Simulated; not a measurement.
# HfCo: relaxation and set-up runs

Aim: relax HfCo, then run the references that a scan would need.

Computed with an electronic-structure code (DFT PBE, scalar-relativistic, plane waves, PAW, unless a step's input says otherwise).

## 1. The starting structure

Symmetry: Pm-3m, No. 221, cubic system. Conventional cell: a = 3.164 Å, b = 3.164 Å, c = 3.164 Å, α = 90.00°, β = 90.00°, γ = 90.00°. Hf (site symmetry m-3m) has 8 Co at 2.74 Å as nearest neighbours. Co (site symmetry m-3m) has 8 Hf at 2.74 Å as nearest neighbours.

Structure file:

```
Hf Co
1.0
     3.16400    0.00000    0.00000
     0.00000    3.16400    0.00000
     0.00000    0.00000    3.16400
Hf Co
1 1
Direct
  0.50000 0.50000 0.50000
  0.00000 0.00000 0.00000
```

Source of the structure: the Crystallography Open Database.

## 2. Quick check of gap, pressure and forces

Input file input.yaml:

```yaml
crystal:
  lattice:
    - [3.164, 0.0, 0.0]
    - [0.0, 3.164, 0.0]
    - [0.0, 0.0, 3.164]
  atoms:
    - { symbol: Hf, position: [0.5, 0.5, 0.5] }
    - { symbol: Co, position: [0.0, 0.0, 0.0], spin: 3.0 }
basis:
  ecutwfc: 520.0
kpoints:
  mp_grid: { grid: [6, 6, 6] }
hamiltonian:
  xc: pbe
scf:
  occupations: { method: gaussian, width: 0.1 }
  lower_state_search: "off"
output:
  forces: true
  stress: true
  eigenvalues: true
  populations: true
magnetization:
  spin_polarized: true
```

Launch:

```sh
dft run input.yaml --threads 4 --pin off --max-ram 8192MiB --backend cpu --events-out ev --progress --plain --runs-dir out
```

The program printed (excerpt; [...] marks lines left out):

```text
Warning: RAYON_NUM_THREADS=4 ignored (pool sized by the plan → 4); use --threads N
[...]
Pseudopotentials: kind: paw
Pseudopotential: Hf, paw, valence charge 26, recommended cutoff 420 eV (normal), Hf.paw
Pseudopotential: Co, paw, valence charge 17, recommended cutoff 420 eV (normal), Co.paw
Functional definition: PBE
[...]
Crystal: 2 atoms, lattice volume = 31.674 Å³
Basis set: ecut = 520 eV, 847 PW (Γ), exchange–correlation on 48×48×48 points (8 copies of the dense FFT grid, shifted against one another)
Bands: 28, of which v1, the nominal top of the filled ones, is band 22 counted from 1 (21 counted from 0)
Symmetry: 48 space group operations
Space group: Pm-3m (ITA 221), of the structure as read, at distance tolerance 3.2e-5 Å
Magnetic group: BNS 221.92 (UNI 1594), of the structure as read, at distance tolerance 3.2e-5 Å
k-points: 20 of 216
[...]
Starting moments: Σ|m| = 3 μB on 1 of 2 sites
[...]
SCF iter   1: F=—  HF=-20848.413004 eV  |F-HF|=—  |Δ(HF+E_count)|=         —  Δρ=1.94e-1 (↑7.93e-2 ↓1.94e-1)  dr2=6.62e0  dr2_m=5.15e0  M=1.017 μB ∫|m|=1.391 μB  β_m=0.30  ethr=3.10e-3  ⟨swp⟩=4.9  Hψ=3848  notcnv=0
[...]
spin=Collinear: Resta preconditioning applied to the charge; magnetization (m = ρ↑ − ρ↓) channel mixes plain (no charge-response kernel on spin).
[...]
spin-set hold released at iteration 4 (the charge has settled, or the pull on large starting moments outlasts its swing): the magnetisation degrees of freedom join the quasi-Newton model from the next iteration; the mixer history was flushed
[...]
SCF iter  15: F=-20848.264083 eV  HF=-20848.264083 eV  |F-HF|=1.10e-9  |Δ(HF+E_count)|=   6.33e-9  Δρ=1.62e-6 (↑6.16e-7 ↓1.62e-6)  dr2=8.57e-10  dr2_m=1.74e-10  M=1.011 μB ∫|m|=1.292 μB  ethr=1.27e-10  ⟨swp⟩=2.4  Hψ=3293  notcnv=0
[...]
SCF converged after 15 iterations
Magnetization: 1.0111 μB (22.0055 up, 20.9945 down)
Absolute magnetization: 1.2920 μB (∫|ρ↑−ρ↓|, with the PAW one-centre terms)
Spin contamination: 0.0777 ħ² per cell (⟨S²⟩ above its minimum at these occupations)
Per-site moments (μB) at R_I (Å): [(-0.046332026508865726, 1.13029305574926), (1.1465324543268602, 1.13029305574926)]
Free energy (F): -20848.264083 eV
[...]
E sigma→0 (E₀):  -20848.261199 eV
Entropy (-TS):   -0.005767 eV (-2.883 meV/atom)
Fermi energy:    20.611312 eV
[...]
--- Forces (eV/Å), atoms counted from 1 ---
  atom   1  Hf     0.00000000    -0.00000000     0.00000000
  atom   2  Co    -0.00000000    -0.00000000     0.00000000
[...]
--- Stress (GPa, compression-positive) ---
        1.696707       0.000000       0.000000
        0.000000       1.696707       0.000000
        0.000000       0.000000       1.696707
  P = ⅓ Tr σ = 1.6967 GPa (16.967 kbar)
--- Band table (eV; the first three rows and the last of 40) ---
  k-point 0 ↑: bands = ["-75.1131", "-41.2820", "-38.3816", "-38.3816", "-38.3816", "-9.7690", "-9.7690", "-9.7690", "8.7706", "8.7706", "8.7706", "8.7829", "8.7829", "8.7829", "8.7984", "12.4241", "16.4212", "16.4212", "18.7045", "18.7045", "18.7045", "21.2633", "21.2633", "25.8308", [...]
--- Löwdin populations: 2 sites ---
  site symbol       q [e]    m [muB]
     0     Hf     26.0397    -0.0760
     1     Co     16.6784     1.1266
  spilling = 0.006557 (of n_electrons = 43.000000)
```

Run time: 7.6 s. Hardware: 4 threads of Intel Xeon at 2.50GHz (Skylake/Cascade Lake), shared host; peak memory 0.37 GiB.

By site:

| atom | moment in the atom's sphere (μB) | Löwdin electrons |
| --- | --- | --- |
| Hf1 | -0.05 | 26.04 |
| Co2 | 1.15 | 16.68 |

The Löwdin counts miss 0.28 of the 43 electrons, which the atomic orbitals do not span, so they are no charges.

The probe gives pressure 1.7 GPa, largest force 0.00 eV/Å, gap on this mesh none (metal). By this gap the next run takes a mesh of 14×14×14.

## 3. Relaxing cell and atoms

Input file input.yaml:

```yaml
crystal:
  lattice:
    - [3.164, 0.0, 0.0]
    - [0.0, 3.164, 0.0]
    - [0.0, 0.0, 3.164]
  atoms:
    - { symbol: Hf, position: [0.5, 0.5, 0.5] }
    - { symbol: Co, position: [0.0, 0.0, 0.0], spin: 1.26 }
basis:
  ecutwfc: 520.0
kpoints:
  mp_grid: { grid: [14, 14, 14] }
hamiltonian:
  xc: pbe
scf:
  occupations: { method: gaussian, width: 0.1 }
output:
  forces: true
  stress: true
  eigenvalues: true
  populations: true
magnetization:
  spin_polarized: true
relax:
  adjacent_minimum: "off"
  f_tol: 0.005
  max_steps: 80
  cell: { stress_tol: 0.05 }
```

Launch:

```sh
dft run input.yaml --threads 4 --pin off --max-ram 8192MiB --backend cpu --events-out ev --progress --plain --runs-dir out
```

The program printed:

```text
Warning: RAYON_NUM_THREADS=4 ignored (pool sized by the plan → 4); use --threads N
Engine: dft, x86_64-unknown-linux-gnu
[... 4 set-up lines as earlier in the session ...]
  parameter kappa = 0.804
  parameter beta = 0.06672455060314922
  exchange = pbe_x(kappa = kappa, mu = beta*pi^2/3)
  correlation = pbe_c(beta = beta)
Crystal: 2 atoms, lattice volume = 31.674 Å³
Basis set: ecut = 520 eV, 847 PW (Γ), exchange–correlation on 48×48×48 points (8 copies of the dense FFT grid, shifted against one another)
Bands: 27, of which v1, the nominal top of the filled ones, is band 22 counted from 1 (21 counted from 0)
[... 2 set-up lines as earlier in the session ...]
Magnetic group: BNS 221.92 (UNI 1594), of the structure as read, at distance tolerance 3.2e-5 Å
k-points: 120 of 2744
Non-local potential: Hf, projectors of the file, l = 0: 3, l = 1: 2, l = 2: 2, l = 3: 3
Non-local potential: Co, projectors of the file, l = 0: 3, l = 1: 2, l = 2: 3, l = 3: 1
PAW form: soft (Blöchl's): semilocal exchange-correlation on the pseudo side does not see the compensation charge
PAW one-centre angular grid: Hf, 590 points (default); XC on 64 Gauss nodes
PAW one-centre angular grid: Co, 590 points (default); XC on 64 Gauss nodes
Initial density: superposition of atomic densities (chi_scale 0.1, normalization cell)
Starting moments: Σ|m| = 1.26 μB on 1 of 2 sites
Initial wavefunctions: pseudopotential atomic-orbital guess
Functional: x = pbe(κ = 0.804, μ = 0.2195149727645171), c = pbe(β = 0.06672455060314922)
iter 1 solved again at ethr=2.15e-3 eV; its pass at ethr=3.10e-3 eV (dr2=9.24e-1 eV) is discarded
SCF iter   1: F=—  HF=-20847.595555 eV  |F-HF|=—  |Δ(HF+E_count)|=         —  Δρ=4.34e-2 (↑2.74e-2 ↓4.34e-2)  dr2=9.26e-1  dr2_m=6.99e-2  M=0.983 μB ∫|m|=1.373 μB  β_m=0.30  ethr=2.15e-3  ⟨swp⟩=1.0  Hψ=30326  notcnv=0
Mixer restart at iter 1: flushing history
preconditioner: auto → Kerker (q_TF=auto, 2.871 Å⁻¹)  [metal: Δε(μ)=0.014 eV  Ē_g=14.198 eV  σ=0.100 eV  W_gap=0.08  n_scr=18 (ndim 8)  ℏωp=37.9 eV  f_vac=0.000  D(μ)=0.63/eV (n_scr^D=0)]
spin=Collinear: Kerker preconditioning applied to the charge; magnetization (m = ρ↑ − ρ↓) channel mixes plain (no charge-response kernel on spin).
SCF iter   2: F=—  HF=-20847.515592 eV  |F-HF|=—  |Δ(HF+E_count)|=   8.00e-2  Δρ=2.66e-2 (↑1.88e-2 ↓2.66e-2)  dr2=6.96e-1  dr2_m=3.63e-2  M=0.979 μB ∫|m|=1.350 μB  β_m=0.41  ethr=2.15e-3  ⟨swp⟩=2.2  Hψ=8502  notcnv=0  defer=1
SCF iter   3: F=—  HF=-20847.972751 eV  |F-HF|=—  |Δ(HF+E_count)|=   4.57e-1  Δρ=2.14e-2 (↑1.61e-2 ↓2.14e-2)  dr2=6.40e-1  dr2_m=1.36e-2  M=0.962 μB ∫|m|=1.318 μB  β_m=0.46  ethr=1.62e-3  ⟨swp⟩=2.0  Hψ=9324  notcnv=0  defer=153
SCF iter   4: F=—  HF=-20848.284837 eV  |F-HF|=—  |Δ(HF+E_count)|=   3.12e-1  Δρ=1.22e-2 (↑8.03e-3 ↓1.22e-2)  dr2=2.27e-1  dr2_m=4.03e-3  M=0.932 μB ∫|m|=1.252 μB  β_m=0.67  ethr=1.49e-3  ⟨swp⟩=2.5  Hψ=9414  notcnv=0  defer=159
SCF iter   5: F=—  HF=-20848.274771 eV  |F-HF|=—  |Δ(HF+E_count)|=         —  Δρ=1.06e-2 (↑1.06e-2 ↓5.73e-3)  dr2=3.96e-2  dr2_m=2.02e-3  M=0.899 μB ∫|m|=1.175 μB  β_m=0.67  ethr=5.28e-4  ⟨swp⟩=2.2  Hψ=12741  notcnv=0  defer=151
Mixer restart at iter 5: flushing history
SCF iter   6: F=—  HF=-20848.293234 eV  |F-HF|=—  |Δ(HF+E_count)|=   1.85e-2  Δρ=2.04e-3 (↑1.81e-3 ↓2.04e-3)  dr2=3.56e-3  dr2_m=5.08e-5  M=0.910 μB ∫|m|=1.186 μB  β_m=0.67  ethr=9.20e-5  ⟨swp⟩=2.0  Hψ=13021  notcnv=0  defer=152
SCF iter   7: F=—  HF=-20848.289204 eV  |F-HF|=—  |Δ(HF+E_count)|=   4.03e-3  Δρ=4.49e-3 (↑2.61e-3 ↓4.49e-3)  dr2=1.23e-2  dr2_m=2.80e-4  M=0.920 μB ∫|m|=1.197 μB  β_m=0.67  ethr=8.28e-6  ⟨swp⟩=2.0  Hψ=12624  notcnv=0  defer=152
SCF iter   8: F=—  HF=-20848.286923 eV  |F-HF|=—  |Δ(HF+E_count)|=   2.28e-3  Δρ=3.00e-3 (↑3.00e-3 ↓1.85e-3)  dr2=2.69e-3  dr2_m=1.15e-4  M=0.923 μB ∫|m|=1.201 μB  β_m=0.67  ethr=8.28e-6  ⟨swp⟩=2.0  Hψ=12776  notcnv=0  defer=152
SCF iter   9: F=—  HF=-20848.287876 eV  |F-HF|=—  |Δ(HF+E_count)|=   9.53e-4  Δρ=6.29e-4 (↑2.86e-4 ↓6.29e-4)  dr2=2.32e-4  dr2_m=2.79e-5  M=0.922 μB ∫|m|=1.200 μB  β_m=0.57  ethr=6.25e-6  ⟨swp⟩=2.0  Hψ=13879  notcnv=0  defer=146
SCF iter  10: F=—  HF=-20848.287866 eV  |F-HF|=—  |Δ(HF+E_count)|=   9.46e-6  Δρ=1.81e-4 (↑1.52e-4 ↓1.81e-4)  dr2=1.17e-5  dr2_m=2.51e-7  M=0.919 μB ∫|m|=1.196 μB  β_m=0.78  ethr=5.40e-7  ⟨swp⟩=2.0  Hψ=11115  notcnv=0  defer=146
SCF iter  11: F=—  HF=-20848.287880 eV  |F-HF|=—  |Δ(HF+E_count)|=   1.40e-5  Δρ=3.21e-5 (↑3.14e-5 ↓3.21e-5)  dr2=4.91e-7  dr2_m=6.24e-8  M=0.919 μB ∫|m|=1.195 μB  β_m=0.89  ethr=2.72e-8  ⟨swp⟩=2.0  Hψ=11661  notcnv=0  defer=146
SCF iter  12: F=—  HF=-20848.287881 eV  |F-HF|=—  |Δ(HF+E_count)|=   3.34e-7  Δρ=4.27e-5 (↑7.74e-6 ↓4.27e-5)  dr2=5.54e-7  dr2_m=1.21e-7  M=0.919 μB ∫|m|=1.194 μB  β_m=0.95  ethr=1.14e-9  ⟨swp⟩=2.0  Hψ=11648  notcnv=0  defer=146
SCF iter  13: F=—  HF=-20848.287881 eV  |F-HF|=—  |Δ(HF+E_count)|=   6.31e-8  Δρ=4.91e-6 (↑2.08e-6 ↓4.91e-6)  dr2=8.77e-9  dr2_m=7.89e-10  M=0.919 μB ∫|m|=1.195 μB  β_m=0.97  ethr=1.14e-9  ⟨swp⟩=2.0  Hψ=9723  notcnv=0  defer=146
SCF iter  14: F=-20848.287881 eV  HF=-20848.287881 eV  |F-HF|=6.45e-9  |Δ(HF+E_count)|=   1.38e-9  Δρ=4.66e-6 (↑9.36e-7 ↓4.66e-6)  dr2=8.51e-9  dr2_m=1.07e-9  M=0.919 μB ∫|m|=1.195 μB  ethr=2.04e-11  ⟨swp⟩=5.3  Hψ=23456  notcnv=0
SCF 1 converged in 14 iterations: F = -20848.287881 eV  dr2 = 8.51e-9
relax step   1: F+E_penalty+E_count = -20848.28788065 eV  Δ(F+E_penalty+E_count) = +0.000e0 eV  max|allowed force component| = 2.538e-29 eV/Å  Δτ_max = 0.0000 Å  P = +0.644 GPa  Ω = 31.674 Å³  (14 SCF iters, dr2 threshold 1.00e-7 eV, accepted)
[... 17 lines left out ...]
relax step   2: F+E_penalty+E_count = -20848.28788669 eV  Δ(F+E_penalty+E_count) = -6.046e-6 eV  max|allowed force component| = 6.705e-30 eV/Å  Δτ_max = 0.0000 Å  P = -0.573 GPa  Ω = 31.928 Å³  energy of the carried Pulay correction = -4.298e-5 eV  (10 SCF iters, dr2 threshold 2.00e-7 eV, accepted)
[... 14 lines left out ...]
relax step   3: F+E_penalty+E_count = -20848.28812379 eV  Δ(F+E_penalty+E_count) = -2.371e-4 eV  max|allowed force component| = 5.259e-30 eV/Å  Δτ_max = 0.0000 Å  P = -0.004 GPa  Ω = 31.808 Å³  energy of the carried Pulay correction = -2.270e-5 eV  (10 SCF iters, dr2 threshold 2.00e-7 eV, accepted)
[... 14 lines left out ...]
relax step   4: F+E_penalty+E_count = -20848.28814702 eV  Δ(F+E_penalty+E_count) = -2.323e-5 eV  max|allowed force component| = 2.104e-30 eV/Å  Δτ_max = 0.0000 Å  P = -0.003 GPa  Ω = 31.808 Å³  stress off target by 3.28e-3 GPa  SCF on the basis re-selected at this cell (its energy is not comparable with the rows above)  (10 SCF iters)
basis re-selected at this cell: Δ(F+E_penalty+E_count) = -2.323e-5 eV, ΔP = +0.001 GPa vs the last step (what re-selecting the basis moved, of the pressure what is left beyond the Pulay correction that the steps carried, after the strain that the cell walked since its last selection, with what the two solves' SCF thresholds leave and, on support functions, any second-order correction that the steps lacked; it is no measure of the basis error at this ecutwfc). This SCF's stress stands 3.28e-3 GPa from its target on what of the cell is left free (relax.cell.stress_tol is 5.00e-2 GPa) and its largest allowed force component is 2.10e-30 eV/Å (relax.f_tol is 5.00e-3 eV/Å): within both
SCF converged after 10 iterations
Magnetization: 0.9227 μB (21.9613 up, 21.0387 down)
Absolute magnetization: 1.2057 μB (∫|ρ↑−ρ↓|, with the PAW one-centre terms)
Spin contamination: 0.0749 ħ² per cell (⟨S²⟩ above its minimum at these occupations)
Per-site moments (μB) at R_I (Å): [(-0.05221075146680457, 1.1318800018066615), (1.0595317316318473, 1.1318800018066615)]
Free energy (F): -20848.288147 eV
Harris-Foulkes:  -20848.288147 eV  (|F-HF|=3.64e-12)
Internal energy: -20848.282371 eV  (E = F + TS)
E sigma→0 (E₀):  -20848.285259 eV
Entropy (-TS):   -0.005776 eV (-2.888 meV/atom)
Fermi energy:    20.568459 eV
--- Per-component energies (eV) ---
  E_band       = -163.427646
  E_kinetic    = 880.103634
  E_local      = -7692.362506  (includes V_loc(G=0)·N_el)
  E_nonlocal   = -789.337459
  E_hartree    = 3490.710980
  E_xc         = -459.862319
  E_vxc        = -472.325122  (∫ρ·V_xc dr)
  E_paw        = -8444.949625  (= ΣΔE_a)
  E_vpaw       = 929.071722  (= ΣTr[D̂ρ^β])
  E_aug_tail   = 0.000031  (compensation charges beyond the density's cutoff)
  E_ewald      = -7832.585108
  E_smearing   = -0.005776  (= −TS)
  E_closure    = 0.000000  (closes the sum)
  Σ components = -20848.288147   (vs F -20848.288147, Δ=0.00e0)
--- Forces (eV/Å), atoms counted from 1 ---
  atom   1  Hf     0.00000000     0.00000000    -0.00000000
  atom   2  Co     0.00000000    -0.00000000     0.00000000
  max |Σ_I F_I| component: 4.21e-30 eV/Å
--- Stress (GPa, compression-positive) ---
       -0.003281       0.000000      -0.000000
        0.000000      -0.003281       0.000000
       -0.000000       0.000000      -0.003281
  P = ⅓ Tr σ = -0.0033 GPa (-0.033 kbar)
--- Band table (eV; the first three rows and the last of 240) ---
  k-point 0 ↑: bands = ["-75.1141", "-41.3917", "-38.3852", "-38.3852", "-38.3852", "-9.8783", "-9.8783", "-9.8783", "8.6575", "8.6575", "8.6575", "8.6706", "8.6706", "8.6706", "8.6837", "12.3473", "16.3986", "16.3986", "18.6694", "18.6694", "18.6694", "21.2083", "21.2083", "25.7147", "25.7147", "25.7147", "28.2406"]
[... 3 lines left out ...]
--- Relaxed structure (3 steps of the walk, 3 accepted, 1 SCFs on fresh bases) ---
  F+E_penalty+E_count = -20848.28814702 eV   max|allowed force component| = 2.104e-30 eV/Å   (the final SCF, on the basis selected at the relaxed cell)
  cell:  # Å, volume = 31.8081 Å³
    - [3.1684422968893577, 2.1666711874356403e-34, -1.7654357823549663e-34]
    - [1.8456828633711007e-34, 3.1684422968893577, 0.0]
    - [0.0, 0.0, 3.1684422968893577]
  atoms:
    - { symbol: Hf, position: [0.5, 0.5, 0.5] }
    - { symbol: Co, position: [-3.9628970962714097e-38, -2.7740279665653385e-37, -1.5851588380126213e-37] }
--- Löwdin populations: 2 sites ---
  site symbol       q [e]    m [muB]
     0     Hf     26.0245    -0.0830
     1     Co     16.6951     1.0376
  spilling = 0.006521 (of n_electrons = 43.000000)
```

Wall time 95 s (4 threads of Intel Xeon at 2.50GHz (Skylake/Cascade Lake), shared host); peak memory 0.57 GiB.

Step by step:

| step | E - E(step 1) (eV/cell) | largest force component (eV/Å) | pressure (GPa) | volume (Å³) |
| --- | --- | --- | --- | --- |
| 1 | 0.0000 | 0.0000 | 0.64 | 31.67 |
| 2 | 0.0000 | 0.0000 | -0.57 | 31.93 |
| 3 | -0.0002 | 0.0000 | 0.00 | 31.81 |
| 4 | -0.0003 | 0.0000 | 0.00 | 31.81 |

Step 1 is the start. Step 4 repeats the geometry before it on a plane-wave basis chosen anew for that cell, so its energy need not be comparable with the rows above.

|  | before | after | change |
| --- | --- | --- | --- |
| a (Å) | 3.164 | 3.168 | +0.1 % |
| b (Å) | 3.164 | 3.168 | +0.1 % |
| c (Å) | 3.164 | 3.168 | +0.1 % |
| volume (Å³/atom) | 15.84 | 15.90 | +0.4 % |
| shortest distance (Å) | 2.740 | 2.744 | +0.1 % |
| space group (0.01 Å) | Pm-3m | Pm-3m | same |

Forces and stress were held to the start's 48 operations: a distortion of lower symmetry was not tested.

Per atom:

| atom | moment in the atom's sphere (μB) | Löwdin electrons |
| --- | --- | --- |
| Hf1 | -0.05 | 26.02 |
| Co2 | 1.06 | 16.70 |

The Löwdin counts miss 0.28 of the 43 electrons, which the atomic orbitals do not span, so they are no charges.

## 4. A further run, with the input changed

Input file input.yaml:

```yaml
crystal:
  lattice:
    - [3.1684422969, 0.0, 0.0]
    - [0.0, 3.1684422969, 0.0]
    - [0.0, 0.0, 3.1684422969]
  atoms:
    - { symbol: Hf, position: [0.5, 0.5, 0.5] }
    - { symbol: Co, position: [0.0, 0.0, 0.0], spin: 1.26 }
basis:
  ecutwfc: 520.0
  ecutrho_ratio: 0
kpoints:
  mp_grid: { grid: [14, 14, 14] }
hamiltonian:
  xc: pbe
scf:
  occupations: { method: gaussian, width: 0.1 }
  max_iter: 50
output:
  forces: true
  eigenvalues: true
  stress: true
magnetization:
  spin_polarized: true
```

Launch:

```sh
dft run input.yaml --threads 4 --pin off --max-ram 8192MiB --backend cpu --events-out ev --progress --plain --runs-dir out
```

The program printed:

```text
Error: invalid value for `basis.ecutrho_ratio`: must be in [1, 1024]; got 0
```

Wall time 0.38 s (4 threads of Intel Xeon at 2.50GHz (Skylake/Cascade Lake), shared host); peak memory 0.086 GiB.

## 5. Why it ended so

Nothing was computed: the input was turned down at the start. The line that matters: «invalid value for `basis.ecutrho_ratio`: must be in [1, 1024]; got 0»

In the input, basis.ecutrho_ratio is 0. The program checks this value's range before starting, and it fails the check.

Fix: delete basis.ecutrho_ratio (the default then holds).

(Part 1 of 2 ends here.)
